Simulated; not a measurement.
# Na2Ru: a trial structure relaxed

The task: take a trial cell of Na2Ru to zero force and stress.

Program: an electronic-structure code. Level of theory: DFT PBE, scalar-relativistic, plane waves, PAW. These are calculated values, not measurements.

### Step 1. The starting structure

Symmetry: Fm-3m, No. 225, cubic system. Conventional cell: a = 6.617 Å, b = 6.617 Å, c = 6.617 Å, α = 90.00°, β = 90.00°, γ = 90.00°. Around Na (site symmetry -43m) lie 4 Ru at 2.87 Å. Ru (site symmetry m-3m) has 8 Na at 2.87 Å in its first shell of neighbours.

As a file:

```
Na Ru
1.0
     0.00000    3.30842    3.30842
     3.30842    0.00000    3.30842
     3.30842    3.30842    0.00000
Na Ru
2 1
Direct
  0.75000 0.75000 0.75000
  0.25000 0.25000 0.25000
  0.00000 0.00000 0.00000
```

Recipe of the guess: species swapped into a database cell of Ca2Pb (Fm-3m, No. 225), with Na on the Ca sites and Ru on the Pb sites. The dimensions are guesses.

### Step 2. The guess as it stands, on a coarse mesh

Contents of input.yaml:

```yaml
crystal:
  lattice:
    - [0.0, 3.30841698, 3.30841698]
    - [3.30841698, 0.0, 3.30841698]
    - [3.30841698, 3.30841698, 0.0]
  atoms:
    - { symbol: Na, position: [0.75, 0.75, 0.75] }
    - { symbol: Na, position: [0.25, 0.25, 0.25] }
    - { symbol: Ru, position: [0.0, 0.0, 0.0] }
basis:
  ecutwfc: 420
kpoints:
  mp_grid: { grid: [4, 4, 4] }
hamiltonian:
  xc: pbe
scf:
  occupations: { method: gaussian, width: 0.1 }
  lower_state_search: "off"
output:
  forces: true
  stress: true
  eigenvalues: true
```

The run is started by

```console
$ dft run input.yaml --threads 1 --pin off --max-ram 2560MiB --backend cpu --events-out ev --progress --plain --runs-dir out
```

Output (excerpt; [...] marks lines left out):

```text
[...]
SCF converged after 6 iterations
Free energy (F): -8846.899433 eV
[...]
E sigma→0 (E₀):  -8846.872788 eV
Entropy (-TS):   -0.053288 eV (-17.763 meV/atom)
Fermi energy:    5.312080 eV
[...]
--- Forces (eV/Å), atoms counted from 1 ---
  atom   1  Na     0.00000000     0.00000000    -0.00000000
  atom   2  Na     0.00000000    -0.00000000     0.00000000
  atom   3  Ru    -0.00000000    -0.00000000    -0.00000000
[...]
--- Stress (GPa, compression-positive) ---
        2.537175      -0.000000      -0.000000
       -0.000000       2.537175      -0.000000
       -0.000000      -0.000000       2.537175
  P = ⅓ Tr σ = 2.5372 GPa (25.372 kbar)
--- Band table (eV; the first three rows and the last of 8) ---
  k-point 0: bands = ["-65.4556", "-45.9966", "-45.9861", "-35.5474", "-35.5474", "-35.5474", "-17.9565", "-17.9565", "-17.9565", "-17.9006", "-17.9006", "-17.9006", "1.9182", "4.8403", "4.8403", "4.8403", "5.1270", "5.1270", "11.3592", "11.3592", "11.3592"]
[...]
```

Wall time 0.5 s (1 thread of Intel Xeon 6975P-C (Granite Rapids), shared host); peak memory 0.33 GiB.

From the probe: pressure 2.5 GPa, largest force 0.00 eV/Å, gap on this mesh none (metal). The coarse relaxation is skipped.

### Step 3. Spin check on a coarse mesh

Changes to input.yaml since step 2:

```diff
@@ -8,3 +8,3 @@
     - { symbol: Na, position: [0.25, 0.25, 0.25] }
-    - { symbol: Ru, position: [0.0, 0.0, 0.0] }
+    - { symbol: Ru, position: [0.0, 0.0, 0.0], spin: 1.0 }
 basis:
@@ -22 +22,4 @@
   eigenvalues: true
+  populations: true
+magnetization:
+  spin_polarized: true
```

The run is started by

```console
$ dft run input.yaml --threads 1 --pin off --max-ram 2560MiB --backend cpu --events-out ev --progress --plain --runs-dir out
```

Output (excerpt; [...] marks lines left out):

```text
[...]
SCF converged after 15 iterations
Magnetization: 2.1250 μB (18.0625 up, 15.9375 down)
Absolute magnetization: 2.3066 μB (∫|ρ↑−ρ↓|, with the PAW one-centre terms)
Spin contamination: 0.0444 ħ² per cell (⟨S²⟩ above its minimum at these occupations)
Per-site moments (μB) at R_I (Å): [(-0.007352827403554868, 1.1818839247841149), (-0.007352827403554643, 1.1818839247841149), (1.8894469370039915, 1.1818839247841149)]
Free energy (F): -8847.295105 eV
[...]
E sigma→0 (E₀):  -8847.289844 eV
Entropy (-TS):   -0.010522 eV (-3.507 meV/atom)
Fermi energy:    5.631674 eV
[...]
--- Forces (eV/Å), atoms counted from 1 ---
  atom   1  Na    -0.00000000    -0.00000000     0.00000000
  atom   2  Na    -0.00000000     0.00000000    -0.00000000
  atom   3  Ru    -0.00000000     0.00000000     0.00000000
[...]
--- Stress (GPa, compression-positive) ---
        4.927665      -0.000000      -0.000000
       -0.000000       4.927665       0.000000
       -0.000000       0.000000       4.927665
  P = ⅓ Tr σ = 4.9277 GPa (49.277 kbar)
--- Band table (eV; the first three rows and the last of 16) ---
  k-point 0 ↑: bands = ["-66.2998", "-45.8785", "-45.8680", "-36.4169", "-36.4169", "-36.4169", "-17.8379", "-17.8379", "-17.8379", "-17.7820", "-17.7820", "-17.7820", "1.7931", "4.1239", "4.1239", "4.2956", "4.2956", "4.2956", "11.1215", "11.1215", "11.1215", "14.2379"]
[...]
--- Löwdin populations: 3 sites ---
  site symbol       q [e]    m [muB]
     0     Na      8.6235    -0.0562
     1     Na      8.6235    -0.0562
     2     Ru     16.6326     2.2832
  spilling = 0.003540 (of n_electrons = 34.000000)
```

It took 1.4 s on 1 thread of Intel Xeon 6975P-C (Granite Rapids), shared host; peak memory 0.34 GiB.

Per atom:

```csv
atom,moment in the atom's sphere (μB),Löwdin electrons
Na1,-0.01,8.62
Na2,-0.01,8.62
Ru3,1.89,16.63
```

The same cell is solved with trial moments on Ru. The largest site moment that stays is 1.89 μB and the cell's total 2.12 μB. The workflow keeps spin only above 0.25 μB on a site, so spin is kept from here on.

### Step 4. Full relaxation

Contents of input.yaml:

```yaml
crystal:
  lattice:
    - [0.0, 3.30841698, 3.30841698]
    - [3.30841698, 0.0, 3.30841698]
    - [3.30841698, 3.30841698, 0.0]
  atoms:
    - { symbol: Na, position: [0.75, 0.75, 0.75] }
    - { symbol: Na, position: [0.25, 0.25, 0.25] }
    - { symbol: Ru, position: [0.0, 0.0, 0.0], spin: 2.08 }
basis:
  ecutwfc: 420
kpoints:
  mp_grid: { grid: [12, 12, 12] }
hamiltonian:
  xc: pbe
scf:
  occupations: { method: gaussian, width: 0.1 }
output:
  forces: true
  stress: true
  eigenvalues: true
  populations: true
magnetization:
  spin_polarized: true
relax:
  adjacent_minimum: "off"
  f_tol: 0.01
  max_steps: 80
  cell: { stress_tol: 0.05 }
```

The run is started by

```console
$ dft run input.yaml --threads 1 --pin off --max-ram 2560MiB --backend cpu --events-out ev --progress --plain --runs-dir out
```

Output:

```text
Warning: RAYON_NUM_THREADS=1 ignored (pool sized by the plan → 1); use --threads N
Engine: dft, x86_64-unknown-linux-gnu
Pseudopotentials: kind: paw
Pseudopotential: Na, paw, valence charge 9, recommended cutoff 420 eV (normal), Na.paw
Pseudopotential: Ru, paw, valence charge 16, recommended cutoff 420 eV (normal), Ru.paw
Functional definition: PBE
  parameter kappa = 0.804
  parameter beta = 0.06672455060314922
  exchange = pbe_x(kappa = kappa, mu = beta*pi^2/3)
  correlation = pbe_c(beta = beta)
Crystal: 3 atoms, lattice volume = 72.425 Å³
Basis set: ecut = 420 eV, 1411 PW (Γ), exchange–correlation on 64×64×64 points (8 copies of the dense FFT grid, shifted against one another)
Bands: 23, of which v1, the nominal top of the filled ones, is band 17 counted from 1 (16 counted from 0)
Symmetry: 48 space group operations
Space group: Fm-3m (ITA 225), of the structure as read, at distance tolerance 4.2e-5 Å
Magnetic group: BNS 225.116 (UNI 1618), of the structure as read, at distance tolerance 4.2e-5 Å
k-points: 72 of 1728
Non-local potential: Na, projectors of the file, l = 0: 3, l = 1: 2, l = 2: 1
Non-local potential: Ru, projectors of the file, l = 0: 3, l = 1: 2, l = 2: 2, l = 3: 1
PAW form: soft (Blöchl's): semilocal exchange-correlation on the pseudo side does not see the compensation charge
PAW one-centre angular grid: Na, 110 points (default); XC on 64 Gauss nodes
PAW one-centre angular grid: Ru, 590 points (default); XC on 64 Gauss nodes
Initial density: superposition of atomic densities (chi_scale 0.1, normalization cell, long waves kept (reshape's long-wave potential 0.00 eV rms))
Starting moments: Σ|m| = 2.08 μB on 1 of 3 sites
Initial wavefunctions: pseudopotential atomic-orbital guess
Functional: x = pbe(κ = 0.804, μ = 0.2195149727645171), c = pbe(β = 0.06672455060314922)
SCF iter   1: F=—  HF=-8849.731983 eV  |F-HF|=—  |Δ(HF+E_count)|=         —  Δρ=4.86e-2 (↑4.86e-2 ↓4.86e-2)  dr2=1.06e1  dr2_m=1.08e-2  M=2.203 μB ∫|m|=2.332 μB  β_m=0.30  ethr=3.10e-3  ⟨swp⟩=4.5  Hψ=12273  notcnv=0
Mixer restart at iter 1: flushing history
preconditioner: auto → Kerker (q_TF=auto, 2.405 Å⁻¹)  [metal: Δε(μ)=0.005 eV  Ē_g=4.801 eV  σ=0.100 eV  W_gap=0.03  n_scr=14 (ndim 8)  ℏωp=13.8 eV  f_vac=0.004  D(μ)=3.51/eV (n_scr^D=26)]
spin=Collinear: Kerker preconditioning applied to the charge; magnetization (m = ρ↑ − ρ↓) channel mixes plain (no charge-response kernel on spin).
SCF iter   2: F=—  HF=-8847.919688 eV  |F-HF|=—  |Δ(HF+E_count)|=    1.81e0  Δρ=2.80e-2 (↑2.27e-2 ↓2.80e-2)  dr2=3.16e0  dr2_m=1.01e-2  M=2.184 μB ∫|m|=2.357 μB  β_m=0.46  ethr=3.10e-3  ⟨swp⟩=2.1  Hψ=7245  notcnv=0  defer=120
SCF iter   3: F=—  HF=-8847.110623 eV  |F-HF|=—  |Δ(HF+E_count)|=   8.09e-1  Δρ=9.20e-3 (↑9.20e-3 ↓8.15e-3)  dr2=1.52e-1  dr2_m=7.18e-3  M=2.104 μB ∫|m|=2.356 μB  β_m=0.73  ethr=3.10e-3  ⟨swp⟩=2.9  Hψ=7049  notcnv=0  defer=120
SCF iter   4: F=—  HF=-8847.249654 eV  |F-HF|=—  |Δ(HF+E_count)|=         —  Δρ=5.67e-3 (↑2.04e-3 ↓5.67e-3)  dr2=2.06e-2  dr2_m=5.23e-3  M=2.058 μB ∫|m|=2.310 μB  β_m=0.73  ethr=4.47e-4  ⟨swp⟩=2.0  Hψ=7588  notcnv=0  defer=127
Mixer restart at iter 4: flushing history
SCF iter   5: F=—  HF=-8847.260206 eV  |F-HF|=—  |Δ(HF+E_count)|=   1.06e-2  Δρ=6.12e-3 (↑1.14e-3 ↓6.12e-3)  dr2=1.97e-2  dr2_m=6.11e-3  M=2.054 μB ∫|m|=2.290 μB  β_m=0.86  ethr=6.06e-5  ⟨swp⟩=1.0  Hψ=3312  notcnv=0  defer=127
SCF iter   6: F=—  HF=-8847.270005 eV  |F-HF|=—  |Δ(HF+E_count)|=   9.80e-3  Δρ=5.61e-3 (↑9.90e-4 ↓5.61e-3)  dr2=1.12e-2  dr2_m=5.49e-3  M=2.056 μB ∫|m|=2.277 μB  β_m=0.13  ethr=5.80e-5  ⟨swp⟩=2.1  Hψ=4192  notcnv=0  defer=127
SCF iter   7: F=—  HF=-8847.274643 eV  |F-HF|=—  |Δ(HF+E_count)|=   4.64e-3  Δρ=4.86e-3 (↑1.22e-3 ↓4.86e-3)  dr2=7.98e-3  dr2_m=4.16e-3  M=2.059 μB ∫|m|=2.275 μB  β_m=0.54  ethr=3.31e-5  ⟨swp⟩=1.4  Hψ=3551  notcnv=0  defer=127
SCF iter   8: F=—  HF=-8847.283593 eV  |F-HF|=—  |Δ(HF+E_count)|=   8.95e-3  Δρ=6.39e-4 (↑6.39e-4 ↓6.14e-4)  dr2=1.26e-3  dr2_m=6.26e-5  M=2.066 μB ∫|m|=2.258 μB  β_m=0.73  ethr=2.35e-5  ⟨swp⟩=2.0  Hψ=6208  notcnv=0  defer=127
SCF iter   9: F=—  HF=-8847.283721 eV  |F-HF|=—  |Δ(HF+E_count)|=   1.28e-4  Δρ=2.31e-3 (↑1.16e-4 ↓2.31e-3)  dr2=7.22e-4  dr2_m=8.93e-4  M=2.063 μB ∫|m|=2.242 μB  β_m=0.87  ethr=3.72e-6  ⟨swp⟩=2.0  Hψ=6444  notcnv=0  defer=127
SCF iter  10: F=—  HF=-8847.284755 eV  |F-HF|=—  |Δ(HF+E_count)|=   1.03e-3  Δρ=9.95e-4 (↑9.63e-5 ↓9.95e-4)  dr2=1.59e-4  dr2_m=1.65e-4  M=2.063 μB ∫|m|=2.245 μB  β_m=0.93  ethr=2.12e-6  ⟨swp⟩=2.0  Hψ=5827  notcnv=0  defer=127
SCF iter  11: F=—  HF=-8847.284997 eV  |F-HF|=—  |Δ(HF+E_count)|=   2.43e-4  Δρ=5.47e-5 (↑3.58e-5 ↓5.47e-5)  dr2=9.31e-6  dr2_m=3.54e-7  M=2.063 μB ∫|m|=2.248 μB  β_m=0.97  ethr=4.69e-7  ⟨swp⟩=2.0  Hψ=5852  notcnv=0  defer=127
SCF iter  12: F=—  HF=-8847.284966 eV  |F-HF|=—  |Δ(HF+E_count)|=   3.13e-5  Δρ=4.27e-5 (↑1.18e-5 ↓4.27e-5)  dr2=8.48e-7  dr2_m=3.11e-7  M=2.063 μB ∫|m|=2.248 μB  β_m=0.98  ethr=2.74e-8  ⟨swp⟩=2.0  Hψ=3860  notcnv=0  defer=127
SCF iter  13: F=—  HF=-8847.284967 eV  |F-HF|=—  |Δ(HF+E_count)|=   1.03e-6  Δρ=2.33e-5 (↑2.73e-6 ↓2.33e-5)  dr2=8.69e-8  dr2_m=9.32e-8  M=2.063 μB ∫|m|=2.248 μB  β_m=0.99  ethr=2.49e-9  ⟨swp⟩=2.0  Hψ=5815  notcnv=0  defer=127
SCF iter  14: F=—  HF=-8847.284967 eV  |F-HF|=—  |Δ(HF+E_count)|=   1.56e-7  Δρ=3.37e-6 (↑1.20e-6 ↓3.37e-6)  dr2=3.69e-9  dr2_m=1.70e-9  M=2.063 μB ∫|m|=2.248 μB  β_m=0.91  ethr=2.56e-10  ⟨swp⟩=2.0  Hψ=5816  notcnv=0  defer=127
SCF iter  15: F=-8847.284967 eV  HF=-8847.284967 eV  |F-HF|=1.35e-9  |Δ(HF+E_count)|=   2.57e-9  Δρ=2.32e-6 (↑2.56e-7 ↓2.32e-6)  dr2=1.15e-9  dr2_m=8.74e-10  M=2.063 μB ∫|m|=2.248 μB  ethr=1.09e-11  ⟨swp⟩=6.9  Hψ=13513  notcnv=0
SCF 1 converged in 15 iterations: F = -8847.284967 eV  dr2 = 1.15e-9
relax step   1: F+E_penalty+E_count = -8847.28496732 eV  Δ(F+E_penalty+E_count) = +0.000e0 eV  max|allowed force component| = 6.168e-18 eV/Å  Δτ_max = 0.0000 Å  P = +4.846 GPa  Ω = 72.425 Å³  (15 SCF iters, dr2 threshold 1.00e-7 eV, accepted)
[... 19 lines left out ...]
relax step   2: F+E_penalty+E_count = -8847.45927847 eV  Δ(F+E_penalty+E_count) = -1.743e-1 eV  max|allowed force component| = 4.202e-17 eV/Å  Δτ_max = 0.0000 Å  P = +1.627 GPa  Ω = 81.501 Å³  energy of the carried Pulay correction = -1.003e-3 eV  (10 SCF iters, dr2 threshold 3.00e-7 eV, accepted)
[... 17 lines left out ...]
relax step   3: F+E_penalty+E_count = -8847.49104535 eV  Δ(F+E_penalty+E_count) = -3.177e-2 eV  max|allowed force component| = 3.739e-17 eV/Å  Δτ_max = 0.0000 Å  P = +0.311 GPa  Ω = 87.001 Å³  energy of the carried Pulay correction = -1.555e-3 eV  (10 SCF iters, dr2 threshold 3.00e-7 eV, accepted)
[... 12 lines left out ...]
relax step   4: F+E_penalty+E_count = -8847.49232770 eV  Δ(F+E_penalty+E_count) = -1.282e-3 eV  max|allowed force component| = 3.855e-17 eV/Å  Δτ_max = 0.0000 Å  P = -0.027 GPa  Ω = 88.646 Å³  energy of the carried Pulay correction = -1.713e-3 eV  (7 SCF iters, dr2 threshold 2.42e-7 eV, accepted)
[... 17 lines left out ...]
relax step   5: F+E_penalty+E_count = -8847.49661127 eV  Δ(F+E_penalty+E_count) = -4.284e-3 eV  max|allowed force component| = 3.662e-17 eV/Å  Δτ_max = 0.0000 Å  P = +0.098 GPa  Ω = 88.646 Å³  stress off target by 9.76e-2 GPa  SCF on the basis re-selected at this cell (its energy is not comparable with the rows above)  (12 SCF iters)
[... 13 lines left out ...]
relax step   6: F+E_penalty+E_count = -8847.49673388 eV  Δ(F+E_penalty+E_count) = -1.226e-4 eV  max|allowed force component| = 3.701e-17 eV/Å  Δτ_max = 0.0000 Å  P = +0.016 GPa  Ω = 89.130 Å³  energy of the carried Pulay correction = -4.930e-5 eV  (7 SCF iters, dr2 threshold 2.38e-8 eV, accepted)
[... 11 lines left out ...]
relax step   7: F+E_penalty+E_count = -8847.49677990 eV  Δ(F+E_penalty+E_count) = -4.602e-5 eV  max|allowed force component| = 3.392e-17 eV/Å  Δτ_max = 0.0000 Å  P = +0.015 GPa  Ω = 89.130 Å³  stress off target by 1.47e-2 GPa  SCF on the basis re-selected at this cell (its energy is not comparable with the rows above)  (8 SCF iters)
basis re-selected at this cell: Δ(F+E_penalty+E_count) = -4.602e-5 eV, ΔP = -0.002 GPa vs the last step (what re-selecting the basis moved, of the pressure what is left beyond the Pulay correction that the steps carried, after the strain that the cell walked since its last selection, with what the two solves' SCF thresholds leave and, on support functions, any second-order correction that the steps lacked; it is no measure of the basis error at this ecutwfc). This SCF's stress stands 1.47e-2 GPa from its target on what of the cell is left free (relax.cell.stress_tol is 5.00e-2 GPa) and its largest allowed force component is 3.39e-17 eV/Å (relax.f_tol is 1.00e-2 eV/Å): within both
SCF converged after 8 iterations
Magnetization: 2.0785 μB (18.0393 up, 15.9607 down)
Absolute magnetization: 2.3679 μB (∫|ρ↑−ρ↓|, with the PAW one-centre terms)
Spin contamination: 0.0887 ħ² per cell (⟨S²⟩ above its minimum at these occupations)
Per-site moments (μB) at R_I (Å): [(-0.024686937047694212, 1.26654169186036), (-0.024686937047694382, 1.26654169186036), (1.9898075779696658, 1.26654169186036)]
Free energy (F): -8847.496780 eV
Harris-Foulkes:  -8847.496780 eV  (|F-HF|=7.28e-11)
Internal energy: -8847.484186 eV  (E = F + TS)
E sigma→0 (E₀):  -8847.490483 eV
Entropy (-TS):   -0.012594 eV (-4.198 meV/atom)
Fermi energy:    4.066720 eV
--- Per-component energies (eV) ---
  E_band       = -755.628200
  E_kinetic    = 757.806938
  E_local      = -5219.973182  (includes V_loc(G=0)·N_el)
  E_nonlocal   = 580.992828
  E_hartree    = 1882.868198
  E_xc         = -264.635784
  E_vxc        = -333.859778  (∫ρ·V_xc dr)
  E_paw        = -3990.334204  (= ΣΔE_a)
  E_vpaw       = -306.330892  (= ΣTr[D̂ρ^β])
  E_aug_tail   = -0.000220  (compensation charges beyond the density's cutoff)
  E_ewald      = -2594.208759
  E_smearing   = -0.012594  (= −TS)
  E_closure    = -0.000000  (closes the sum)
  Σ components = -8847.496780   (vs F -8847.496780, Δ=0.00e0)
--- Forces (eV/Å), atoms counted from 1 ---
  atom   1  Na     0.00000000     0.00000000     0.00000000
  atom   2  Na    -0.00000000    -0.00000000    -0.00000000
  atom   3  Ru    -0.00000000     0.00000000    -0.00000000
  max |Σ_I F_I| component: 4.63e-18 eV/Å
--- Stress (GPa, compression-positive) ---
        0.014653      -0.000000      -0.000000
       -0.000000       0.014653      -0.000000
       -0.000000      -0.000000       0.014653
  P = ⅓ Tr σ = 0.0147 GPa (0.147 kbar)
--- Band table (eV; the first three rows and the last of 144) ---
  k-point 0 ↑: bands = ["-67.9126", "-47.7453", "-47.7413", "-38.0160", "-38.0160", "-38.0160", "-19.6829", "-19.6829", "-19.6829", "-19.6557", "-19.6557", "-19.6557", "0.6185", "2.5609", "2.5609", "2.8482", "2.8482", "2.8482", "8.8587", "8.8587", "8.8587", "11.3442", "11.4600"]
  k-point 1 ↑: bands = ["-67.9126", "-47.7452", "-47.7413", "-38.0159", "-38.0159", "-38.0159", "-19.6825", "-19.6825", "-19.6825", "-19.6563", "-19.6561", "-19.6561", "0.6835", "2.5588", "2.5588", "2.8419", "2.8576", "2.8576", "8.3001", "8.8022", "8.8022", "11.3045", "11.5803"]
  k-point 2 ↑: bands = ["-67.9126", "-47.7450", "-47.7415", "-38.0160", "-38.0159", "-38.0159", "-19.6811", "-19.6811", "-19.6811", "-19.6581", "-19.6575", "-19.6575", "0.8752", "2.5512", "2.5512", "2.8279", "2.8858", "2.8858", "7.2574", "8.6582", "8.6582", "11.1100", "11.6940"]
  k-point 71 ↓: bands = ["-66.5849", "-47.7537", "-47.7537", "-36.5904", "-36.5904", "-36.5904", "-19.7028", "-19.7016", "-19.6829", "-19.6829", "-19.6649", "-19.6644", "3.5236", "3.5236", "3.8464", "3.8574", "4.0688", "4.7575", "5.4551", "5.4551", "6.3536", "10.6395", "11.6551"]
--- Relaxed structure (5 steps of the walk, 5 accepted, 2 SCFs on fresh bases) ---
  F+E_penalty+E_count = -8847.49677990 eV   max|allowed force component| = 3.392e-17 eV/Å   (the final SCF, on the basis selected at the relaxed cell)
  cell:  # Å, volume = 89.1302 Å³
    - [7.6430583643757815e-34, 3.5453972690204263, 3.5453972690204263]
    - [3.5453972690204263, 1.2483661165561801e-33, 3.5453972690204263]
    - [3.5453972690204263, 3.5453972690204263, 2.4139325005842855e-33]
  atoms:
    - { symbol: Na, position: [0.75, 0.75, 0.75] }
    - { symbol: Na, position: [0.25, 0.25, 0.25] }
    - { symbol: Ru, position: [4.477148374516025e-34, -2.9409710541403235e-34, -1.429049165138975e-34] }
--- Löwdin populations: 3 sites ---
  site symbol       q [e]    m [muB]
     0     Na      8.6319    -0.0949
     1     Na      8.6319    -0.0949
     2     Ru     16.6140     2.3194
  spilling = 0.003594 (of n_electrons = 34.000000)
```

Wall time 52 s (1 thread of Intel Xeon 6975P-C (Granite Rapids), shared host); peak memory 0.56 GiB.

Relaxation path:

| step | energy from step 1 (eV/cell) | largest force component (eV/Å) | pressure (GPa) | volume (Å³) |
| --- | --- | --- | --- | --- |
| 1 | 0.0000 | 0.0000 | 4.85 | 72.43 |
| 2 | -0.1743 | 0.0000 | 1.63 | 81.50 |
| 3 | -0.2061 | 0.0000 | 0.31 | 87.00 |
| 4 | -0.2074 | 0.0000 | -0.03 | 88.65 |
| 5 | -0.2116 | 0.0000 | 0.10 | 88.65 |
| 6 | -0.2118 | 0.0000 | 0.02 | 89.13 |
| 7 | -0.2118 | 0.0000 | 0.01 | 89.13 |

Step 1 is the start. Steps 5, 7 each repeat the geometry before them on a plane-wave basis chosen anew, so the energy can jump there without any move.

Lengths and angles in the start's conventional setting:

|  | before | after | change |
| --- | --- | --- | --- |
| a (Å) | 6.617 | 7.091 | +7.2 % |
| b (Å) | 6.617 | 7.091 | +7.2 % |
| c (Å) | 6.617 | 7.091 | +7.2 % |
| volume (Å³/atom) | 24.14 | 29.71 | +23.1 % |
| shortest distance (Å) | 2.865 | 3.070 | +7.2 % |
| space group (0.01 Å) | Fm-3m | Fm-3m | same |

Forces and stress were held to the start's 48 operations: a distortion of lower symmetry was not tested.

Site by site:

```csv
atom,moment in the atom's sphere (μB),Löwdin electrons
Na1,-0.02,8.63
Na2,-0.02,8.63
Ru3,1.99,16.61
```

(Part 1 of 2 ends here.)
